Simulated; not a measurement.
# H on Pt (111), part 3 of 4

Aim: for Pt, prepare the clean (111) slab, then compare the adsorption sites of H.

The steps go on from the part before.

## Step 5: Start: H, hollow (nearest Pt)

input.yaml reads:

```yaml
crystal:
  lattice:
    - [2.823381085, 0.0, 0.0]
    - [-1.4116905425, 2.4451197442, 0.0]
    - [0.0, 0.0, 25.9158430076]
  atoms:
    - { symbol: Pt, position: [0.6666666667, 0.3333333333, 0.3279847002] }
    - { symbol: Pt, position: [0.3333333333, 0.6666666667, 0.4169372766] }
    - { symbol: Pt, position: [0.0, 0.0, 0.5047676287] }
    - { symbol: Pt, position: [0.6666666667, 0.3333333333, 0.5940922113] }
    - { symbol: H, position: [0.0, 0.0, 0.6087550568] }
basis:
  ecutwfc: 420
kpoints:
  mp_grid: { grid: [12, 12, 1] }
hamiltonian:
  xc: rpbe
scf:
  occupations: { method: gaussian, width: 0.1 }
output:
  forces: true
  eigenvalues: true
  write_density: true
  write_potential: true
  elf: true
  volumetric_format: npy
relax:
  adjacent_minimum: "off"
  f_tol: 0.03
  max_steps: 70
  constraints: [{ sites: [0, 1] }]
efield:
  axis: 3
  dipole_correction: true
```

On the command line:

```
$ dft run input.yaml --threads 1 --pin off --max-ram 2560MiB --backend cpu --events-out ev --progress --plain --runs-dir out
```

Output:

```text
Warning: RAYON_NUM_THREADS=1 ignored (pool sized by the plan → 1); use --threads N
[... 9 set-up lines as earlier in the session ...]
Crystal: 5 atoms, lattice volume = 178.910 Å³
Basis set: ecut = 420 eV, 3531 PW (Γ), exchange–correlation on 40×40×360 points (8 copies of the dense FFT grid, shifted against one another)
Bands: 44, of which v1, the nominal top of the filled ones, is band 37 counted from 1 (36 counted from 0)
[... 2 set-up lines as earlier in the session ...]
k-points: 19 of 144 (time reversal used)
[... 9 set-up lines as earlier in the session ...]
SCF iter   1: F=—  HF=-50161.793730 eV  |F-HF|=—  |Δ(HF+E_count)|=         —  Δρ=8.41e-3  dr2=1.27e0  ethr=1.77e-3  p=-0.010 e·Å  D=-9.77e-3 V/Å  ΔV_dip=0.25 eV  dr2_dipole=5.08e-1  V_vac-E_F(+/−)=5.40/5.15 eV  ⟨swp⟩=8.8  Hψ=3842  notcnv=0  defer=2
efield: sawtooth ramp at fractional position 0.9184 (placed from the atoms, in the widest stretch of the axis that holds none; the zero of the levels goes with the place), width 0.1000; the density the first Hamiltonian is built on has a dipole p = -0.010 e·Å; the dipole correction subtracts the counter field D = -9.77e-3 V/Å, which shifts the + side's vacuum level by +0.25 eV against the − side's; the planar-averaged density in the ramp window peaks in size at 7.2e-6 e/Å³
preconditioner: auto → LDOS  [metal: Δε(μ)=0.042 eV  Ē_g=7.640 eV  σ=0.100 eV  W_gap=0.23  n_scr=18 (ndim 8)  ℏωp=17.8 eV  f_vac=0.594  D(μ)=6.91/eV (n_scr^D=50)  β→1.0]
SCF iter   2: F=—  HF=-50161.778830 eV  |F-HF|=—  |Δ(HF+E_count)|=   1.49e-2  Δρ=4.59e-3  dr2=1.58e-1  ethr=1.74e-3  p=0.011 e·Å  D=1.12e-2 V/Å  ΔV_dip=-0.29 eV  dr2_dipole=3.97e-2  V_vac-E_F(+/−)=5.13/5.42 eV  ⟨swp⟩=2.2  Hψ=1084  notcnv=0  defer=23
SCF iter   3: F=—  HF=-50161.773333 eV  |F-HF|=—  |Δ(HF+E_count)|=   5.50e-3  Δρ=2.46e-3  dr2=4.09e-2  ethr=2.17e-4  p=0.008 e·Å  D=8.08e-3 V/Å  ΔV_dip=-0.21 eV  dr2_dipole=1.34e-2  V_vac-E_F(+/−)=5.19/5.40 eV  ⟨swp⟩=2.0  Hψ=1298  notcnv=0  defer=26
SCF iter   4: F=—  HF=-50161.770010 eV  |F-HF|=—  |Δ(HF+E_count)|=   3.32e-3  Δρ=8.19e-4  dr2=4.45e-3  ethr=5.60e-5  p=0.012 e·Å  D=1.26e-2 V/Å  ΔV_dip=-0.33 eV  dr2_dipole=3.45e-4  V_vac-E_F(+/−)=5.14/5.47 eV  ⟨swp⟩=2.0  Hψ=1195  notcnv=0  defer=26
SCF iter   5: F=—  HF=-50161.769702 eV  |F-HF|=—  |Δ(HF+E_count)|=   3.08e-4  Δρ=4.06e-4  dr2=8.93e-4  ethr=6.10e-6  p=0.012 e·Å  D=1.24e-2 V/Å  ΔV_dip=-0.32 eV  dr2_dipole=4.53e-6  V_vac-E_F(+/−)=5.14/5.46 eV  ⟨swp⟩=2.0  Hψ=1205  notcnv=0  defer=21
SCF iter   6: F=—  HF=-50161.769718 eV  |F-HF|=—  |Δ(HF+E_count)|=   1.56e-5  Δρ=1.92e-4  dr2=3.04e-4  ethr=1.22e-6  p=0.012 e·Å  D=1.21e-2 V/Å  ΔV_dip=-0.31 eV  dr2_dipole=2.75e-6  V_vac-E_F(+/−)=5.15/5.46 eV  ⟨swp⟩=2.1  Hψ=953  notcnv=0  defer=21
SCF iter   7: F=—  HF=-50161.769712 eV  |F-HF|=—  |Δ(HF+E_count)|=   5.90e-6  Δρ=1.23e-4  dr2=1.03e-4  ethr=4.17e-7  p=0.012 e·Å  D=1.21e-2 V/Å  ΔV_dip=-0.31 eV  dr2_dipole=5.47e-9  V_vac-E_F(+/−)=5.15/5.46 eV  ⟨swp⟩=1.1  Hψ=818  notcnv=0  defer=21
SCF iter   8: F=-50161.769708 eV  HF=-50161.769714 eV  |F-HF|=6.53e-6  |Δ(HF+E_count)|=   2.68e-6  Δρ=3.85e-5  dr2=8.33e-6  ethr=3.08e-8  p=0.012 e·Å  D=1.22e-2 V/Å  ΔV_dip=-0.32 eV  dr2_dipole=7.35e-7  V_vac-E_F(+/−)=5.15/5.46 eV  ⟨swp⟩=19.5  Hψ=8336  notcnv=0
SCF 1 converged in 8 iterations: F = -50161.769708 eV  dr2 = 8.33e-6
relax step   1: F+E_penalty+E_count = -50161.76970789 eV  Δ(F+E_penalty+E_count) = +0.000e0 eV  max|allowed force component| = 1.518e0 eV/Å  Δτ_max = 0.0000 Å  (8 SCF iters, dr2 threshold 2.25e-5 eV, accepted)
[... 2 set-up lines as earlier in the session ...]
iter 1 solved again at ethr=9.35e-5 eV; its pass at ethr=3.10e-3 eV (dr2=6.83e-2 eV) is discarded
SCF iter   1: F=—  HF=-50162.061445 eV  |F-HF|=—  |Δ(HF+E_count)|=         —  Δρ=6.84e-3  dr2=6.99e-2  ethr=9.35e-5  p=0.012 e·Å  D=1.22e-2 V/Å  ΔV_dip=-0.32 eV  dr2_dipole=1.43e-3  V_vac-E_F(+/−)=5.12/5.44 eV  ⟨swp⟩=2.1  Hψ=3277  notcnv=0  defer=27
efield: sawtooth ramp at fractional position 0.9184 (handed on by an earlier solve), width 0.1000; the density the first Hamiltonian is built on has a dipole p = 0.012 e·Å; the dipole correction subtracts the counter field D = 1.22e-2 V/Å, which shifts the + side's vacuum level by -0.32 eV against the − side's; the planar-averaged density in the ramp window peaks in size at 3.6e-6 e/Å³
preconditioner: auto → LDOS  [metal: Δε(μ)=0.023 eV  Ē_g=7.573 eV  σ=0.100 eV  W_gap=0.13  n_scr=18 (ndim 8)  ℏωp=17.8 eV  f_vac=0.593  D(μ)=8.42/eV (n_scr^D=90)  β→1.0]
SCF iter   2: F=—  HF=-50162.058100 eV  |F-HF|=—  |Δ(HF+E_count)|=   3.35e-3  Δρ=2.55e-3  dr2=1.89e-2  ethr=9.35e-5  p=0.009 e·Å  D=8.85e-3 V/Å  ΔV_dip=-0.23 eV  dr2_dipole=2.23e-4  V_vac-E_F(+/−)=5.24/5.47 eV  ⟨swp⟩=2.1  Hψ=1372  notcnv=0  defer=27
SCF iter   3: F=—  HF=-50162.054364 eV  |F-HF|=—  |Δ(HF+E_count)|=   3.74e-3  Δρ=8.71e-4  dr2=4.58e-3  ethr=2.59e-5  p=0.012 e·Å  D=1.19e-2 V/Å  ΔV_dip=-0.31 eV  dr2_dipole=9.32e-6  V_vac-E_F(+/−)=5.16/5.46 eV  ⟨swp⟩=2.1  Hψ=1467  notcnv=0  defer=27
SCF iter   4: F=—  HF=-50162.053817 eV  |F-HF|=—  |Δ(HF+E_count)|=   5.47e-4  Δρ=3.50e-4  dr2=8.46e-4  ethr=6.28e-6  p=0.012 e·Å  D=1.18e-2 V/Å  ΔV_dip=-0.31 eV  dr2_dipole=3.30e-5  V_vac-E_F(+/−)=5.17/5.47 eV  ⟨swp⟩=2.0  Hψ=1203  notcnv=0  defer=27
SCF iter   5: F=—  HF=-50162.053774 eV  |F-HF|=—  |Δ(HF+E_count)|=   4.22e-5  Δρ=1.65e-4  dr2=2.94e-4  ethr=1.16e-6  p=0.012 e·Å  D=1.19e-2 V/Å  ΔV_dip=-0.31 eV  dr2_dipole=2.00e-5  V_vac-E_F(+/−)=5.17/5.47 eV  ⟨swp⟩=2.3  Hψ=1193  notcnv=0  defer=27
SCF iter   6: F=-50162.053699 eV  HF=-50162.053767 eV  |F-HF|=6.79e-5  |Δ(HF+E_count)|=   7.65e-6  Δρ=6.78e-5  dr2=6.73e-5  ethr=1.37e-7  p=0.012 e·Å  D=1.20e-2 V/Å  ΔV_dip=-0.31 eV  dr2_dipole=6.55e-6  V_vac-E_F(+/−)=5.17/5.48 eV  ⟨swp⟩=19.8  Hψ=8756  notcnv=0
SCF 2 converged in 6 iterations: F = -50162.053699 eV  dr2 = 6.73e-5
relax step   2: F+E_penalty+E_count = -50162.05369884 eV  Δ(F+E_penalty+E_count) = -2.840e-1 eV  max|allowed force component| = 1.226e0 eV/Å  Δτ_max = 0.1910 Å  (6 SCF iters, dr2 threshold 1.00e-4 eV, accepted)
SCF iter   1: F=—  HF=-50162.251380 eV  |F-HF|=—  |Δ(HF+E_count)|=         —  Δρ=6.89e-3  dr2=3.95e-1  ethr=9.49e-4  p=0.012 e·Å  D=1.20e-2 V/Å  ΔV_dip=-0.31 eV  dr2_dipole=1.14e-1  V_vac-E_F(+/−)=5.15/5.46 eV  ⟨swp⟩=5.2  Hψ=2311  notcnv=0  defer=27
efield: sawtooth ramp at fractional position 0.9184 (handed on by an earlier solve), width 0.1000; the density the first Hamiltonian is built on has a dipole p = 0.012 e·Å; the dipole correction subtracts the counter field D = 1.20e-2 V/Å, which shifts the + side's vacuum level by -0.31 eV against the − side's; the planar-averaged density in the ramp window peaks in size at 3.3e-6 e/Å³
preconditioner: auto → LDOS  [metal: Δε(μ)=0.032 eV  Ē_g=7.512 eV  σ=0.100 eV  W_gap=0.18  n_scr=18 (ndim 8)  ℏωp=17.8 eV  f_vac=0.593  D(μ)=8.58/eV (n_scr^D=90)  β→1.0]
SCF iter   2: F=—  HF=-50162.243307 eV  |F-HF|=—  |Δ(HF+E_count)|=   8.07e-3  Δρ=2.17e-3  dr2=4.90e-2  ethr=5.42e-4  p=0.010 e·Å  D=1.05e-2 V/Å  ΔV_dip=-0.27 eV  dr2_dipole=1.88e-2  V_vac-E_F(+/−)=5.22/5.49 eV  ⟨swp⟩=2.2  Hψ=1237  notcnv=0  defer=28
SCF iter   3: F=—  HF=-50162.243544 eV  |F-HF|=—  |Δ(HF+E_count)|=   2.37e-4  Δρ=1.72e-3  dr2=2.24e-2  ethr=6.72e-5  p=0.017 e·Å  D=1.70e-2 V/Å  ΔV_dip=-0.44 eV  dr2_dipole=2.77e-3  V_vac-E_F(+/−)=5.06/5.50 eV  ⟨swp⟩=2.0  Hψ=1309  notcnv=0  defer=28
SCF iter   4: F=—  HF=-50162.241611 eV  |F-HF|=—  |Δ(HF+E_count)|=   1.93e-3  Δρ=5.45e-4  dr2=1.73e-3  ethr=3.07e-5  p=0.015 e·Å  D=1.55e-2 V/Å  ΔV_dip=-0.40 eV  dr2_dipole=4.35e-4  V_vac-E_F(+/−)=5.10/5.51 eV  ⟨swp⟩=2.0  Hψ=1251  notcnv=0  defer=28
SCF iter   5: F=—  HF=-50162.241453 eV  |F-HF|=—  |Δ(HF+E_count)|=   1.58e-4  Δρ=1.83e-4  dr2=2.58e-4  ethr=2.37e-6  p=0.016 e·Å  D=1.62e-2 V/Å  ΔV_dip=-0.42 eV  dr2_dipole=2.23e-5  V_vac-E_F(+/−)=5.09/5.51 eV  ⟨swp⟩=2.8  Hψ=1416  notcnv=0  defer=28
SCF iter   6: F=-50162.241436 eV  HF=-50162.241439 eV  |F-HF|=3.45e-6  |Δ(HF+E_count)|=   1.39e-5  Δρ=6.78e-5  dr2=9.84e-6  ethr=1.29e-7  p=0.016 e·Å  D=1.62e-2 V/Å  ΔV_dip=-0.42 eV  dr2_dipole=5.55e-7  V_vac-E_F(+/−)=5.09/5.51 eV  ⟨swp⟩=20.5  Hψ=8975  notcnv=0
SCF 3 converged in 6 iterations: F = -50162.241436 eV  dr2 = 9.84e-6
relax step   3: F+E_penalty+E_count = -50162.24143600 eV  Δ(F+E_penalty+E_count) = -1.877e-1 eV  max|allowed force component| = 3.012e-1 eV/Å  Δτ_max = 0.1949 Å  (6 SCF iters, dr2 threshold 9.40e-5 eV, accepted)
[... 16 lines left out ...]
relax step   4: F+E_penalty+E_count = -50162.30779149 eV  Δ(F+E_penalty+E_count) = -6.636e-2 eV  max|allowed force component| = 7.749e-2 eV/Å  Δτ_max = 0.2000 Å  (10 SCF iters, dr2 threshold 5.67e-6 eV, accepted)
SCF iter   1: F=—  HF=-50162.313546 eV  |F-HF|=—  |Δ(HF+E_count)|=         —  Δρ=3.02e-3  dr2=1.91e-2  ethr=3.14e-4  p=0.017 e·Å  D=1.70e-2 V/Å  ΔV_dip=-0.44 eV  dr2_dipole=2.16e-3  V_vac-E_F(+/−)=5.11/5.55 eV  ⟨swp⟩=4.1  Hψ=2156  notcnv=0  defer=29
efield: sawtooth ramp at fractional position 0.9184 (handed on by an earlier solve), width 0.1000; the density the first Hamiltonian is built on has a dipole p = 0.017 e·Å; the dipole correction subtracts the counter field D = 1.70e-2 V/Å, which shifts the + side's vacuum level by -0.44 eV against the − side's; the planar-averaged density in the ramp window peaks in size at 6.1e-7 e/Å³
preconditioner: auto → LDOS  [metal: Δε(μ)=0.038 eV  Ē_g=7.356 eV  σ=0.100 eV  W_gap=0.21  n_scr=18 (ndim 8)  ℏωp=17.8 eV  f_vac=0.585  D(μ)=7.70/eV (n_scr^D=76)  β→1.0]
SCF iter   2: F=—  HF=-50162.312768 eV  |F-HF|=—  |Δ(HF+E_count)|=   7.78e-4  Δρ=1.34e-3  dr2=4.76e-3  ethr=2.61e-5  p=0.017 e·Å  D=1.77e-2 V/Å  ΔV_dip=-0.46 eV  dr2_dipole=5.30e-4  V_vac-E_F(+/−)=5.09/5.55 eV  ⟨swp⟩=2.0  Hψ=1642  notcnv=0  defer=29
SCF iter   3: F=—  HF=-50162.311754 eV  |F-HF|=—  |Δ(HF+E_count)|=   1.01e-3  Δρ=4.63e-4  dr2=1.65e-3  ethr=6.52e-6  p=0.016 e·Å  D=1.59e-2 V/Å  ΔV_dip=-0.41 eV  dr2_dipole=3.87e-5  V_vac-E_F(+/−)=5.14/5.55 eV  ⟨swp⟩=2.8  Hψ=1488  notcnv=0  defer=29
SCF iter   4: F=—  HF=-50162.311532 eV  |F-HF|=—  |Δ(HF+E_count)|=   2.23e-4  Δρ=1.36e-4  dr2=1.28e-4  ethr=2.27e-6  p=0.017 e·Å  D=1.70e-2 V/Å  ΔV_dip=-0.44 eV  dr2_dipole=7.76e-9  V_vac-E_F(+/−)=5.11/5.55 eV  ⟨swp⟩=2.0  Hψ=1177  notcnv=0  defer=29
SCF iter   5: F=—  HF=-50162.311531 eV  |F-HF|=—  |Δ(HF+E_count)|=   5.05e-7  Δρ=6.31e-5  dr2=4.93e-5  ethr=1.76e-7  p=0.017 e·Å  D=1.71e-2 V/Å  ΔV_dip=-0.44 eV  dr2_dipole=2.26e-6  V_vac-E_F(+/−)=5.11/5.55 eV  ⟨swp⟩=2.1  Hψ=1170  notcnv=0  defer=29
SCF iter   6: F=—  HF=-50162.311605 eV  |F-HF|=—  |Δ(HF+E_count)|=   7.43e-5  Δρ=2.75e-5  dr2=1.25e-5  ethr=6.75e-8  p=0.017 e·Å  D=1.72e-2 V/Å  ΔV_dip=-0.45 eV  dr2_dipole=1.13e-6  V_vac-E_F(+/−)=5.10/5.55 eV  ⟨swp⟩=2.0  Hψ=1093  notcnv=0  defer=29
SCF iter   7: F=—  HF=-50162.311605 eV  |F-HF|=—  |Δ(HF+E_count)|=   1.08e-7  Δρ=1.19e-5  dr2=6.66e-7  ethr=1.71e-8  p=0.017 e·Å  D=1.72e-2 V/Å  ΔV_dip=-0.45 eV  dr2_dipole=2.35e-7  V_vac-E_F(+/−)=5.10/5.55 eV  ⟨swp⟩=1.6  Hψ=916  notcnv=0  defer=29
SCF iter   8: F=—  HF=-50162.311606 eV  |F-HF|=—  |Δ(HF+E_count)|=   4.18e-7  Δρ=5.36e-6  dr2=2.14e-7  ethr=9.12e-10  p=0.017 e·Å  D=1.72e-2 V/Å  ΔV_dip=-0.45 eV  dr2_dipole=7.62e-8  V_vac-E_F(+/−)=5.10/5.55 eV  ⟨swp⟩=2.0  Hψ=1176  notcnv=0  defer=29
SCF iter   9: F=-50162.311606 eV  HF=-50162.311606 eV  |F-HF|=1.99e-8  |Δ(HF+E_count)|=   1.20e-7  Δρ=2.91e-6  dr2=4.52e-8  ethr=1.37e-10  p=0.017 e·Å  D=1.72e-2 V/Å  ΔV_dip=-0.45 eV  dr2_dipole=6.99e-9  V_vac-E_F(+/−)=5.10/5.55 eV  ⟨swp⟩=18.5  Hψ=6726  notcnv=0
SCF 5 converged in 9 iterations: F = -50162.311606 eV  dr2 = 4.52e-8
relax step   5: F+E_penalty+E_count = -50162.31160595 eV  Δ(F+E_penalty+E_count) = -3.814e-3 eV  max|allowed force component| = 3.649e-3 eV/Å  Δτ_max = 0.0629 Å  (9 SCF iters, accepted)
WARN: The input density's exchange-correlation potential varies sharply where the density is thin. Do not read a vacuum level from v_tot or v_xc, or from such a field of the output density. On a cell that repeats whose density bears no net charge and no dipole along the vacuum's axis use v_es (v_loc + v_h of the components); under efield.dipole_correction with no amplitude use v_es + v_field, which holds any external_charges[].barrier, or the levels of the report's work_function block, which leave it out; under a non-zero efield.amplitude the vacuum is tilted and has no level; on a cell that repeats and bears such a dipole with no correction it is tilted too, and efield.dipole_correction with no amplitude gives each side of its ramp a level where efield: is served; in a cell that repeats whose density bears a net charge (total_charge, or a fill off its count) it is curved and has none; of a slab under crystal.periodic whose density bears no net charge use v_es, which has a level on each side, short of where the two are joined; of another it falls or rises all the way out and has none; of a slab beside external_charges read slab_vacuum_level instead, which it has where they leave it neutral. The grid or the basis barely resolves most such structure, and the values can differ between equally converged runs; as a rule a tighter scf.convergence.dr2_threshold does not remove it. Where the density itself ripples (under the LDA too) a higher basis.ecutwfc lessens it. The files hold the spikes' plane waves up to the density's cutoff. Files: v_tot and the like, and their columns of v_z.tsv (output.write_potential); v_xc and the like, and their columns of v_comp_z.tsv (output.write_potential_components); where files of the output density stand in their place, no point of their own thin density is over the threshold below, and this is of outcome.potential() and, of a run that writes arrays (npy), the arrays of these names. Measured: with its Gaussian average of σ = 0.25 Å subtracted twice, the exchange-correlation potential is over 0.1 eV at 35 of the grid points where the equally averaged density (valence and model cores) is under 1e-3 e/Å³, and 0.146 eV at the most among them, at an averaged density of 1.4e-7 e/Å³. See output.write_potential in the manual, Limitations
SCF converged after 9 iterations
Free energy (F): -50162.311606 eV
Harris-Foulkes:  -50162.311606 eV  (|F-HF|=1.99e-8)
Internal energy: -50162.272918 eV  (E = F + TS)
E sigma→0 (E₀):  -50162.292262 eV
Entropy (-TS):   -0.038688 eV (-7.738 meV/atom)
Fermi energy:    4.457329 eV
Dipole field:    D = 0.017074 V/Å  (p = 0.016882 e·Å, saw-weighted, corrected)
Work function:   Φ+ = 5.1053 eV   Φ− = 5.5478 eV
Levels:          The Fermi level and band energies are counted from a zero that moves with the ramp; work functions are not
--- Per-component energies (eV) ---
  E_band       = -1846.260309
  E_kinetic    = 2557.779646
  E_local      = -130761.654262  (includes V_loc(G=0)·N_el)
  E_nonlocal   = 799.140143
  E_hartree    = 63963.436914
  E_xc         = -1053.742749
  E_vxc        = -1217.779159  (∫ρ·V_xc dr)
  E_paw        = -37870.774149  (= ΣΔE_a)
  E_vpaw       = -1150.717016  (= ΣTr[D̂ρ^β])
  E_aug_tail   = -0.000243  (compensation charges beyond the density's cutoff)
  E_efield     = 0.000144  (sawtooth field / dipole correction)
  E_vefield    = 0.112812  (∫n·V_field dr)
  E_ewald      = 52203.690923
  E_core_change = -0.149285  (= ΣΔE_core)
  E_smearing   = -0.038688  (= −TS)
  E_closure    = -0.000000  (closes the sum)
  Σ components = -50162.311606   (vs F -50162.311606, Δ=0.00e0)
--- Forces (eV/Å), atoms counted from 1 ---
  atom   1  Pt     0.00000000    -0.00000000    -0.09772760
  atom   2  Pt     0.00000000     0.00000000     0.09385926
  atom   3  Pt     0.00000000     0.00000000     0.00101447
  atom   4  Pt     0.00000000     0.00000000    -0.00077632
  atom   5  H      0.00000000    -0.00000000     0.00364881
  max |Σ_I F_I| component: 1.86e-5 eV/Å
--- Band table (eV; the first three rows and the last of 19) ---
  k-point 0: bands = ["-93.7690", "-93.7016", "-93.6802", "-93.3427", "-48.0783", "-47.9188", "-47.9188", "-47.8717", "-47.8695", "-47.8695", "-47.8019", "-47.8019", "-47.7331", "-47.5348", "-47.5348", "-47.3694", "-5.3071", "-4.2507", "-2.8257", "-2.1181", "0.7765", "0.9058", "0.9918", "0.9918", "1.2017", "1.2017", "1.2589", "1.2792", "1.2792", "1.6406", "1.6406", "2.3906", "2.9878", "2.9878", "3.1870", "3.1870", "3.7581", "3.7581", "4.3762", "4.3762", "4.8148", "9.0443", "9.6669", "10.2048"]
  k-point 1: bands = ["-93.7678", "-93.7004", "-93.6791", "-93.3415", "-48.0738", "-47.9400", "-47.9239", "-47.8962", "-47.8748", "-47.8641", "-47.8204", "-47.8065", "-47.7318", "-47.5543", "-47.5397", "-47.3675", "-5.0869", "-4.0282", "-2.6077", "-1.8972", "0.6140", "0.7376", "0.8425", "1.0877", "1.1607", "1.2213", "1.3169", "1.3696", "1.4101", "1.5616", "1.7970", "2.0221", "2.8470", "2.8566", "3.2001", "3.2796", "3.6253", "3.7616", "4.3777", "4.3872", "5.8306", "9.2140", "9.8247", "10.3821"]
  k-point 2: bands = ["-93.7647", "-93.6970", "-93.6762", "-93.3384", "-48.0626", "-47.9967", "-47.9518", "-47.9380", "-47.8892", "-47.8830", "-47.8468", "-47.8191", "-47.7297", "-47.6070", "-47.5530", "-47.3624", "-4.4799", "-3.4169", "-2.0480", "-1.3266", "0.1463", "0.3536", "0.6033", "0.7769", "1.0350", "1.3022", "1.4799", "1.6206", "1.7222", "1.7440", "1.8577", "2.2150", "2.5224", "2.6991", "2.9794", "3.1830", "3.7557", "3.8585", "4.4119", "5.2642", "7.1648", "9.7089", "10.2846", "10.9097"]
  k-point 18: bands = ["-93.7494", "-93.6811", "-93.6623", "-93.3236", "-48.1431", "-48.1319", "-48.0873", "-48.0855", "-48.0513", "-48.0066", "-47.9446", "-47.8200", "-47.7388", "-47.7293", "-47.7257", "-47.3391", "-2.2425", "-0.4900", "-0.4900", "-0.3993", "0.0358", "0.0431", "0.3133", "0.4452", "0.9098", "1.0110", "1.2029", "1.7244", "1.7804", "2.4867", "2.6220", "2.9723", "3.5278", "4.1011", "4.1224", "4.2172", "7.6943", "8.5262", "9.1737", "9.5616", "9.6155", "10.7054", "11.4020", "11.7490"]
--- Relaxed structure (5 steps of the walk, 5 accepted, 0 SCFs on fresh bases) ---
  F+E_penalty+E_count = -50162.31160595 eV   max|allowed force component| = 3.649e-3 eV/Å
  atoms:
    - { symbol: Pt, position: [0.6666666666666667, 0.33333333333333337, 0.32798470020000003] }
    - { symbol: Pt, position: [0.3333333333333333, 0.6666666666666667, 0.4169372766] }
    - { symbol: Pt, position: [-2.2612973988321683e-17, -1.432279468510211e-17, 0.5059918190690686] }
    - { symbol: Pt, position: [0.6666666666666667, 0.33333333333333337, 0.599248370703127] }
    - { symbol: H, position: [-1.7670316440925298e-18, -4.983427376105094e-18, 0.633789459768848] }
```

It took 86 s on 1 thread of Arm Neoverse V1, shared host; peak memory 0.42 GiB.

Relaxation path:

```
step  energy from step 1 (eV/cell)  largest force component (eV/Å)
   1                        0.0000                          1.5178
   2                       -0.2840                          1.2264
   3                       -0.4717                          0.3012
   4                       -0.5381                          0.0775
   5                       -0.5419                          0.0036
```

Step 1 is the start.

This gives work function 5.11 eV (top face), 5.55 eV (bottom face); dipole along +c 0.017 e·Å per cell.

Density in a lattice plane of the grid's cell (edges 2.82 and 25.92 Å, at 1.000 of the third edge), which holds Pt and H.

Values in e/Å³, 12 rows by 6 columns:
```
 0.00  0.00  0.00  0.00  0.00  0.00
 0.00  0.00  0.00  0.00  0.00  0.00
 0.00  0.00  0.00  0.00  0.00  0.00
 0.08  0.06  0.04  0.04  0.04  0.06
 0.22  0.31  0.70  1.14  0.70  0.31
11.48  7.00  0.99  0.35  0.99  7.00
 0.24  0.37  1.04  1.90  1.03  0.38
 0.24  0.36  0.97  1.75  0.97  0.36
 0.01  0.01  0.01  0.01  0.01  0.01
 0.00  0.00  0.00  0.00  0.00  0.00
 0.00  0.00  0.00  0.00  0.00  0.00
 0.00  0.00  0.00  0.00  0.00  0.00
```
Columns run along the first of these edges and rows up along the second, over one cell in 6 and 12 even steps from the bottom left corner. Atoms in the plane (fractional): Pt at (1.00, 0.51), H at (1.00, 0.63).

ELF in the same plane.

Values, 12 rows by 6 columns:
```
0.00 0.00 0.00 0.00 0.00 0.00
0.00 0.00 0.00 0.00 0.00 0.00
0.00 0.00 0.00 0.00 0.00 0.00
0.67 0.42 0.16 0.13 0.16 0.42
0.20 0.22 0.30 0.35 0.30 0.22
0.67 0.65 0.34 0.27 0.34 0.65
0.23 0.25 0.35 0.44 0.35 0.25
0.25 0.25 0.33 0.41 0.33 0.25
0.05 0.05 0.06 0.06 0.06 0.05
0.00 0.00 0.00 0.00 0.00 0.00
0.00 0.00 0.00 0.00 0.00 0.00
0.00 0.00 0.00 0.00 0.00 0.00
```
Columns run along the first of these edges and rows up along the second, over one cell in 6 and 12 even steps from the bottom left corner. Atoms in the plane (fractional): Pt at (1.00, 0.51), H at (1.00, 0.63).

Both are smooth fields of the valence electrons: close to the nuclei they are not physical.

Maxima of ELF outside the ion cores: 0.99 at H.

(Part 3 of 4 ends here.)
